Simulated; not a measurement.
**SrCo2As2 (I4/mmm): equation of state**

How stiff is SrCo2As2 (I4/mmm)? Energies and pressures are computed at volumes on both sides of the relaxed cell and fitted.

Computed with an electronic-structure code (DFT PBE, scalar-relativistic, plane waves, PAW, unless a step's input says otherwise).

**1. The system as given**

The structure is tetragonal, space group I4/mmm (No. 139). Conventional cell: a = 3.951 Å, b = 3.951 Å, c = 11.754 Å, α = 90.00°, β = 90.00°, γ = 90.00°. Around Sr (site symmetry 4/mmm) lie 8 As at 3.27 Å and 8 Co at 3.54 Å. Around Co (site symmetry -4m2) lie 4 As at 2.33 Å. Around As (site symmetry 4mm) lie 4 Co at 2.33 Å and 4 Sr at 3.27 Å.

Structure file:

```
CELL_PARAMETERS angstrom
3.95069 0.00000 0.00000
0.00000 3.95069 0.00000
0.00000 0.00000 11.75410
ATOMIC_POSITIONS crystal
Sr 0.00000 0.00000 0.00000
Co 0.00000 0.50000 0.25000
Co 0.50000 0.00000 0.25000
As 0.00000 0.00000 0.35471
As 0.00000 0.00000 0.64529
Sr 0.50000 0.50000 0.50000
Co 0.50000 0.00000 0.75000
Co 0.00000 0.50000 0.75000
As 0.50000 0.50000 0.85471
As 0.50000 0.50000 0.14529
```

This cell comes from an earlier session at PBE: 18.346 Å³/atom at 0.00 GPa, on a 10×10×4 mesh. The large moments point both ways and cancel.

Volume factors to run: 0.980, 1.020, 0.960, 1.040.

**2. Scaling the volume by 0.980**

File input.yaml:

```yaml
crystal:
  lattice:
    - [3.9241728098, 0.0, 0.0]
    - [0.0, 3.9241728098, 0.0]
    - [0.0, 0.0, 11.6752156626]
  atoms:
    - { symbol: Sr, position: [0.0, 0.0, -1.615e-07] }
    - { symbol: Co, position: [0.0, 0.5, 0.25], spin: 0.49 }
    - { symbol: Co, position: [0.5, 0.0, 0.25], spin: 0.49 }
    - { symbol: As, position: [0.0, 0.0, 0.3547091896] }
    - { symbol: As, position: [0.0, 0.0, 0.6452905917] }
    - { symbol: Sr, position: [0.5, 0.5, 0.5000001615] }
    - { symbol: Co, position: [0.5, 1.0, 0.75], spin: -0.49 }
    - { symbol: Co, position: [1.0, 0.5, 0.75], spin: -0.49 }
    - { symbol: As, position: [0.5, 0.5, 0.8547094083] }
    - { symbol: As, position: [0.5, 0.5, 1.1452908104] }
basis:
  ecutwfc: 420
  ecutrho_ratio: 4
kpoints:
  mp_grid: { grid: [10, 10, 4] }
hamiltonian:
  xc: pbe
scf:
  occupations: { method: gaussian, width: 0.05 }
output:
  forces: true
  stress: true
  eigenvalues: true
  populations: true
magnetization:
  spin_polarized: true
relax:
  f_tol: 0.01
  max_steps: 40
  cell: { stress_tol: 0.1, fix: [volume] }
```

Command:

```sh
$ dft run input.yaml --threads 4 --pin off --max-ram 10240MiB --backend cpu --events-out ev --progress --plain --runs-dir out
```

Standard output:

```text
Warning: RAYON_NUM_THREADS=4 ignored (pool sized by the plan → 4); use --threads N
Engine: dft, x86_64-unknown-linux-gnu
Pseudopotentials: kind: paw
Pseudopotential: Sr, paw, valence charge 10, recommended cutoff 420 eV (normal), Sr.paw
Pseudopotential: Co, paw, valence charge 17, recommended cutoff 420 eV (normal), Co.paw
Pseudopotential: As, paw, valence charge 15, recommended cutoff 420 eV (normal), As.paw
Functional definition: PBE
  parameter kappa = 0.804
  parameter beta = 0.06672455060314922
  exchange = pbe_x(kappa = kappa, mu = beta*pi^2/3)
  correlation = pbe_c(beta = beta)
Crystal: 10 atoms, lattice volume = 179.788 Å³
Basis set: ecut = 420 eV, 3575 PW (Γ), exchange–correlation on 54×54×160 points (8 copies of the dense FFT grid, shifted against one another)
Bands: 90, of which v1, the nominal top of the filled ones, is band 74 counted from 1 (73 counted from 0)
Symmetry: 16 space group operations
Space group: P4/nmm (ITA 129), of the structure as read, at distance tolerance 5.6e-5 Å
Magnetic group: BNS 129.422 (UNI 1082), of the structure as read, at distance tolerance 5.6e-5 Å
k-points: 63 of 400
Non-local potential: Sr, projectors of the file, l = 0: 3, l = 1: 2, l = 2: 2
Non-local potential: Co, projectors of the file, l = 0: 3, l = 1: 2, l = 2: 3, l = 3: 1
Non-local potential: As, projectors of the file, l = 0: 2, l = 1: 2, l = 2: 3, l = 3: 1
PAW form: soft (Blöchl's): semilocal exchange-correlation on the pseudo side does not see the compensation charge
PAW one-centre angular grid: Sr, 110 points (default); XC on 64 Gauss nodes
PAW one-centre angular grid: Co, 590 points (default); XC on 64 Gauss nodes
PAW one-centre angular grid: As, 590 points (default); XC on 64 Gauss nodes
Initial density: superposition of atomic densities (chi_scale 0.1, normalization cell, long waves kept (reshape's long-wave potential 0.02 eV rms))
Starting moments: Σ|m| = 1.96 μB on 4 of 10 sites
Starting magnetic order: antiferromagnet; a translation exchanges its spin sublattices: spin-degenerate at every k-point
Initial wavefunctions: pseudopotential atomic-orbital guess
Functional: x = pbe(κ = 0.804, μ = 0.2195149727645171), c = pbe(β = 0.06672455060314922)
the translation (0.5, 0.5, 0.5) carries every atom to within crystal.symmetry.tolerance of an atom of its element with the starting moment reversed, but both spin channels are solved: the dense FFT box has an odd point count along it
SCF iter   1: F=—  HF=-47024.559984 eV  |F-HF|=—  |Δ(HF+E_count)|=         —  Δρ=6.47e-2 (↑6.47e-2 ↓6.47e-2)  dr2=2.59e1  dr2_m=1.11e-1  M=0.000 μB ∫|m|=1.521 μB  β_m=0.30  ethr=3.10e-3  ⟨swp⟩=6.9  Hψ=46632  notcnv=0  defer=153
Mixer restart at iter 1: flushing history
preconditioner: auto → Kerker (q_TF=auto, 2.641 Å⁻¹)  [metal: Δε(μ)=0.007 eV  Ē_g=8.900 eV  σ=0.050 eV  W_gap=0.07  n_scr=56 (ndim 8)  ℏωp=23.5 eV  f_vac=0.000  D(μ)=9.61/eV (n_scr^D=74)]
spin=Collinear: Kerker preconditioning applied to the charge; magnetization (m = ρ↑ − ρ↓) channel mixes plain (no charge-response kernel on spin).
SCF iter   2: F=—  HF=-47017.514207 eV  |F-HF|=—  |Δ(HF+E_count)|=    7.05e0  Δρ=1.41e-2 (↑1.41e-2 ↓1.41e-2)  dr2=2.01e0  dr2_m=2.61e-2  M=0.000 μB ∫|m|=1.727 μB  β_m=0.30  ethr=3.10e-3  ⟨swp⟩=3.0  Hψ=24050  notcnv=0  defer=1106
SCF iter   3: F=—  HF=-47019.245005 eV  |F-HF|=—  |Δ(HF+E_count)|=    1.73e0  Δρ=1.29e-2 (↑1.29e-2 ↓1.29e-2)  dr2=1.07e0  dr2_m=3.03e-2  M=0.000 μB ∫|m|=1.765 μB  β_m=0.65  ethr=1.36e-3  ⟨swp⟩=2.0  Hψ=14388  notcnv=0  defer=1092
SCF iter   4: F=—  HF=-47023.145530 eV  |F-HF|=—  |Δ(HF+E_count)|=    3.90e0  Δρ=1.78e-2 (↑1.78e-2 ↓1.78e-2)  dr2=2.21e0  dr2_m=1.39e-2  M=0.000 μB ∫|m|=1.854 μB  β_m=0.83  ethr=7.21e-4  ⟨swp⟩=3.0  Hψ=16524  notcnv=0  defer=1092
SCF iter   5: F=—  HF=-47023.632675 eV  |F-HF|=—  |Δ(HF+E_count)|=   4.87e-1  Δρ=5.50e-3 (↑5.50e-3 ↓5.50e-3)  dr2=1.28e-1  dr2_m=1.29e-3  M=-0.000 μB ∫|m|=1.847 μB  β_m=0.81  ethr=7.21e-4  ⟨swp⟩=3.0  Hψ=24249  notcnv=0  defer=1060
SCF iter   6: F=—  HF=-47023.635139 eV  |F-HF|=—  |Δ(HF+E_count)|=         —  Δρ=1.83e-3 (↑1.83e-3 ↓1.74e-3)  dr2=4.10e-2  dr2_m=2.05e-3  M=0.001 μB ∫|m|=1.889 μB  β_m=0.81  ethr=8.64e-5  ⟨swp⟩=2.0  Hψ=20192  notcnv=0  defer=1060
SCF iter   7: F=—  HF=-47023.630493 eV  |F-HF|=—  |Δ(HF+E_count)|=   4.65e-3  Δρ=1.30e-3 (↑1.13e-3 ↓1.30e-3)  dr2=2.28e-2  dr2_m=4.01e-4  M=-0.002 μB ∫|m|=1.900 μB  β_m=0.91  ethr=2.77e-5  ⟨swp⟩=2.7  Hψ=20198  notcnv=0  defer=1060
SCF iter   8: F=—  HF=-47023.629900 eV  |F-HF|=—  |Δ(HF+E_count)|=   5.93e-4  Δρ=9.42e-4 (↑9.42e-4 ↓7.07e-4)  dr2=7.35e-3  dr2_m=8.43e-5  M=0.007 μB ∫|m|=1.899 μB  β_m=0.77  ethr=1.54e-5  ⟨swp⟩=2.5  Hψ=17953  notcnv=0  defer=1060
SCF iter   9: F=—  HF=-47023.629229 eV  |F-HF|=—  |Δ(HF+E_count)|=   6.71e-4  Δρ=6.97e-4 (↑6.71e-4 ↓6.97e-4)  dr2=3.28e-3  dr2_m=5.02e-5  M=-0.006 μB ∫|m|=1.898 μB  β_m=0.62  ethr=4.97e-6  ⟨swp⟩=2.5  Hψ=18852  notcnv=0  defer=1060
SCF iter  10: F=—  HF=-47023.628994 eV  |F-HF|=—  |Δ(HF+E_count)|=   2.35e-4  Δρ=2.93e-4 (↑2.57e-4 ↓2.93e-4)  dr2=5.50e-4  dr2_m=2.24e-5  M=0.001 μB ∫|m|=1.897 μB  β_m=0.80  ethr=2.22e-6  ⟨swp⟩=2.0  Hψ=13959  notcnv=0  defer=1060
SCF iter  11: F=—  HF=-47023.629049 eV  |F-HF|=—  |Δ(HF+E_count)|=   5.54e-5  Δρ=4.91e-5 (↑4.91e-5 ↓4.79e-5)  dr2=2.21e-5  dr2_m=1.21e-7  M=0.000 μB ∫|m|=1.892 μB  β_m=0.86  ethr=3.72e-7  ⟨swp⟩=2.0  Hψ=14658  notcnv=0  defer=1060
SCF iter  12: F=—  HF=-47023.629061 eV  |F-HF|=—  |Δ(HF+E_count)|=   1.21e-5  Δρ=5.15e-5 (↑5.15e-5 ↓2.91e-5)  dr2=9.91e-6  dr2_m=2.47e-7  M=-0.000 μB ∫|m|=1.892 μB  β_m=0.84  ethr=1.49e-8  ⟨swp⟩=2.0  Hψ=20581  notcnv=0  defer=1060
SCF iter  13: F=—  HF=-47023.629061 eV  |F-HF|=—  |Δ(HF+E_count)|=   2.74e-7  Δρ=3.64e-5 (↑2.48e-5 ↓3.64e-5)  dr2=7.46e-6  dr2_m=7.16e-8  M=-0.000 μB ∫|m|=1.892 μB  β_m=0.70  ethr=6.70e-9  ⟨swp⟩=2.0  Hψ=13908  notcnv=0  defer=1060
SCF iter  14: F=—  HF=-47023.629061 eV  |F-HF|=—  |Δ(HF+E_count)|=   4.36e-7  Δρ=4.38e-6 (↑4.38e-6 ↓4.25e-6)  dr2=4.31e-7  dr2_m=3.88e-10  M=-0.000 μB ∫|m|=1.892 μB  β_m=0.71  ethr=5.04e-9  ⟨swp⟩=2.0  Hψ=13748  notcnv=0  defer=1060
SCF iter  15: F=—  HF=-47023.629061 eV  |F-HF|=—  |Δ(HF+E_count)|=   2.05e-8  Δρ=7.67e-6 (↑7.67e-6 ↓6.09e-6)  dr2=2.77e-7  dr2_m=1.45e-8  M=0.000 μB ∫|m|=1.892 μB  β_m=0.86  ethr=2.91e-10  ⟨swp⟩=2.0  Hψ=14117  notcnv=0  defer=1060
SCF iter  16: F=—  HF=-47023.629061 eV  |F-HF|=—  |Δ(HF+E_count)|=   1.64e-8  Δρ=5.17e-6 (↑5.17e-6 ↓4.11e-6)  dr2=1.31e-7  dr2_m=3.89e-9  M=0.000 μB ∫|m|=1.892 μB  β_m=0.70  ethr=1.87e-10  ⟨swp⟩=2.0  Hψ=12115  notcnv=0  defer=1060
SCF iter  17: F=—  HF=-47023.629061 eV  |F-HF|=—  |Δ(HF+E_count)|=   9.90e-9  Δρ=1.15e-6 (↑1.15e-6 ↓9.37e-7)  dr2=9.84e-9  dr2_m=3.76e-10  M=0.000 μB ∫|m|=1.892 μB  β_m=0.77  ethr=8.82e-11  ⟨swp⟩=2.0  Hψ=18333  notcnv=0  defer=1060
SCF iter  18: F=-47023.629061 eV  HF=-47023.629061 eV  |F-HF|=1.76e-9  |Δ(HF+E_count)|=  1.16e-10  Δρ=4.37e-7 (↑4.37e-7 ↓3.94e-7)  dr2=1.90e-9  dr2_m=3.59e-12  M=-0.000 μB ∫|m|=1.892 μB  ethr=6.65e-12  ⟨swp⟩=9.2  Hψ=45760  notcnv=0
SCF 1 converged in 18 iterations: F = -47023.629061 eV  dr2 = 1.90e-9
relax step   1: F+E_penalty+E_count = -47023.62906062 eV  Δ(F+E_penalty+E_count) = +0.000e0 eV  max|allowed force component| = 1.959e-1 eV/Å  Δτ_max = 0.0000 Å  P = +2.079 GPa  Ω = 179.788 Å³  fix = [volume]  reactions: volume +2.079 GPa  (18 SCF iters, dr2 threshold 1.00e-7 eV, accepted)
[... 18 lines left out ...]
relax step   2: F+E_penalty+E_count = -47023.63477994 eV  Δ(F+E_penalty+E_count) = -5.719e-3 eV  max|allowed force component| = 5.217e-2 eV/Å  Δτ_max = 0.0108 Å  P = +1.676 GPa  Ω = 179.788 Å³  energy of the carried Pulay correction = -2.758e-17 eV  fix = [volume]  reactions: volume +1.676 GPa  (10 SCF iters, dr2 threshold 1.00e-6 eV, accepted)
[... 14 lines left out ...]
relax step   3: F+E_penalty+E_count = -47023.63528755 eV  Δ(F+E_penalty+E_count) = -5.076e-4 eV  max|allowed force component| = 1.407e-3 eV/Å  Δτ_max = 0.0040 Å  P = +1.523 GPa  Ω = 179.788 Å³  fix = [volume]  reactions: volume +1.523 GPa  (9 SCF iters, dr2 threshold 1.70e-7 eV, accepted)
[... 12 lines left out ...]
relax step   4: F+E_penalty+E_count = -47023.63527627 eV  Δ(F+E_penalty+E_count) = +1.128e-5 eV  max|allowed force component| = 1.368e-3 eV/Å  Δτ_max = 0.0000 Å  P = +1.523 GPa  Ω = 179.788 Å³  fix = [volume]  reactions: volume +1.523 GPa  stress off target by 3.18e-2 GPa on what of the cell is left free  SCF on the basis re-selected at this cell (its energy is not comparable with the rows above)  (6 SCF iters)
basis re-selected at this cell: Δ(F+E_penalty+E_count) = +1.128e-5 eV, ΔP = -0.000 GPa vs the last step (what re-selecting the basis moved, of the pressure what is left beyond the Pulay correction that the steps carried, after the strain that the cell walked since its last selection, with what the two solves' SCF thresholds leave and, on support functions, any second-order correction that the steps lacked; it is no measure of the basis error at this ecutwfc). This SCF's stress stands 3.18e-2 GPa from its target on what of the cell is left free (relax.cell.stress_tol is 1.00e-1 GPa) and its largest allowed force component is 1.37e-3 eV/Å (relax.f_tol is 1.00e-2 eV/Å): within both
SCF converged after 6 iterations
Magnetization: -0.0001 μB (74.0000 up, 74.0000 down)
Absolute magnetization: 1.8926 μB (∫|ρ↑−ρ↓|, with the PAW one-centre terms)
Spin contamination: 0.7478 ħ² per cell (⟨S²⟩ above its minimum at these occupations)
Per-site moments (μB) at R_I (Å): [(-1.35794208342945e-6, 1.3387959263063762), (0.42709480816955664, 0.9570761162292457), (0.42709480816955653, 0.9570761162292457), (-0.0008804847096943861, 0.9570761162292457), (0.0008793681346555722, 0.9570738413307693), (-1.3579420836127576e-6, 1.3387959263063753), (-0.4271356646319426, 0.9570738413307689), (-0.42713566463194247, 0.9570738413307689), (0.0008793681346558373, 0.9570738413307689), (-0.0008804847096941486, 0.9570761162292467)]
Free energy (F): -47023.635276 eV
Harris-Foulkes:  -47023.635276 eV  (|F-HF|=1.89e-10)
Internal energy: -47023.627787 eV  (E = F + TS)
E sigma→0 (E₀):  -47023.631531 eV
Entropy (-TS):   -0.007490 eV (-0.749 meV/atom)
Fermi energy:    13.125770 eV
--- Per-component energies (eV) ---
  E_band       = -2210.006052
  E_kinetic    = 2732.222942
  E_local      = -25851.194227  (includes V_loc(G=0)·N_el)
  E_nonlocal   = -440.570460
  E_hartree    = 11977.051916
  E_xc         = -1303.415454
  E_vxc        = -1467.614204  (∫ρ·V_xc dr)
  E_paw        = -18807.279276  (= ΣΔE_a)
  E_vpaw       = -1136.952507  (= ΣTr[D̂ρ^β])
  E_aug_tail   = 0.000360  (compensation charges beyond the density's cutoff)
  E_ewald      = -15330.443587
  E_smearing   = -0.007490  (= −TS)
  E_closure    = -0.000000  (closes the sum)
  Σ components = -47023.635276   (vs F -47023.635276, Δ=0.00e0)
--- Forces (eV/Å), atoms counted from 1 ---
  atom   1  Sr     0.00000000     0.00000000     0.00027152
  atom   2  Co     0.00000000     0.00000000     0.00000000
  atom   3  Co     0.00000000     0.00000000    -0.00000000
  atom   4  As     0.00000000     0.00000000    -0.00136822
  atom   5  As     0.00000000     0.00000000     0.00133870
  atom   6  Sr     0.00000000     0.00000000    -0.00027152
  atom   7  Co     0.00000000     0.00000000     0.00000000
  atom   8  Co     0.00000000     0.00000000    -0.00000000
  atom   9  As     0.00000000     0.00000000    -0.00133870
  atom  10  As     0.00000000     0.00000000     0.00136822
  max |Σ_I F_I| component: 1.11e-16 eV/Å
--- Stress (GPa, compression-positive) ---
        1.538868       0.000000       0.000000
        0.000000       1.538868       0.000000
        0.000000       0.000000       1.491104
  P = ⅓ Tr σ = 1.5229 GPa (15.229 kbar)
--- Band table (eV; the first three rows and the last of 126) ---
  k-point 0 ↑: bands = ["-81.8909", "-81.8821", "-81.3796", "-81.3707", "-45.3205", "-45.3205", "-45.2704", "-45.2704", "-45.0217", "-45.0110", "-44.7603", "-44.7603", "-44.7092", "-44.7092", "-44.6472", "-44.6363", "-22.5222", "-22.5222", "-22.5208", "-22.5208", "-22.5207", "-22.5207", "-22.5193", "-22.5193", "-22.5156", "-22.5149", "-22.5101", "-22.5095", "-22.5064", "-22.5051", "-22.5043", "-22.5029", "-22.4928", "-22.4925", "-22.4909", "-22.4906", "-22.3072", "-22.3070", "-4.4222", "-4.3871", "-4.3037", "-4.3037", "-4.3037", "-4.3037", "0.2536", "0.7889", "1.5672", "2.3040", "7.3804", "8.1141", "9.2751", "9.3635", "9.4177", "9.4177", "9.5793", "9.5793", "10.0596", "10.1226", "10.1226", "10.1860", "10.1860", "10.7353", "11.5068", "11.9066", "11.9621", "12.1920", "12.4349", "12.4349", "12.4396", "12.5075", "12.6175", "12.7213", "12.7213", "13.1597", "13.3886", "13.8763", "14.4757", "15.1325", "15.1325", "15.3645", "15.3645", "15.8683", "16.0475", "16.4202", "17.4220", "17.4950", "18.0671", "18.1498", "18.2024", "18.2640"]
[... 3 lines left out ...]
--- Relaxed structure (3 steps of the walk, 3 accepted, 1 SCFs on fresh bases) ---
  F+E_penalty+E_count = -47023.63527627 eV   max|allowed force component| = 1.368e-3 eV/Å   (the final SCF, on the basis selected at the relaxed cell)
  cell:  # Å, volume = 179.7882 Å³
    - [3.930618884508209, 0.0, 0.0]
    - [0.0, 3.930618884508209, 0.0]
    - [0.0, 0.0, 11.636953188769946]
  atoms:
    - { symbol: Sr, position: [-3.0674138820695077e-37, 2.30056041155213e-37, -7.155486227559101e-6] }
    - { symbol: Co, position: [8.435388175691146e-37, 0.5, 0.24999999999999997] }
    - { symbol: Co, position: [0.5, -7.28510796991508e-37, 0.24999999999999997] }
    - { symbol: As, position: [3.9109526996386223e-36, 4.217694087845573e-37, 0.35597389811217983] }
    - { symbol: As, position: [-6.9016812346563935e-37, -3.4508406173281963e-37, 0.6440269935173004] }
    - { symbol: Sr, position: [0.5, 0.5, 0.5000071554862275] }
    - { symbol: Co, position: [0.5, 1.0, 0.7499999999999999] }
    - { symbol: Co, position: [1.0, 0.5, 0.7499999999999999] }
    - { symbol: As, position: [0.5, 0.5, 0.8559730064826993] }
    - { symbol: As, position: [0.5, 0.5, 1.1440261018878197] }
--- Löwdin populations: 10 sites ---
  site symbol       q [e]    m [muB]
     0     Sr      8.4125    -0.0000
     1     Co     16.6354     0.4211
     2     Co     16.6354     0.4211
     3     As     15.7258     0.0164
     4     As     15.7258    -0.0164
     5     Sr      8.4125    -0.0000
     6     Co     16.6354    -0.4211
     7     Co     16.6354    -0.4211
     8     As     15.7258    -0.0164
     9     As     15.7258     0.0164
  spilling = 0.011690 (of n_electrons = 148.000000)
```

Run time: 63 s. Hardware: 4 threads of AMD EPYC 9R45 (Zen 5), shared host; peak memory 1.7 GiB.

Relaxation path:

| step | energy from step 1 (meV/atom) | largest force component (eV/Å) | pressure (GPa) | volume (Å³/atom) |
| --- | --- | --- | --- | --- |
| 1 | 0.0 | 0.196 | 2.08 | 17.979 |
| 2 | -0.6 | 0.052 | 1.68 | 17.979 |
| 3 | -0.6 | 0.001 | 1.52 | 17.979 |
| 4 | -0.6 | 0.001 | 1.52 | 17.979 |

Step 1 is the start. Step 4 repeats the geometry before it on a plane-wave basis chosen anew for the final cell, which leaves the energy as it was.

This gives: volume 17.979 Å³/atom, pressure 1.52 GPa, metallic, moments in the atoms' spheres Co 0.43, -0.43 μB.

(Part 1 of 4 ends here.)
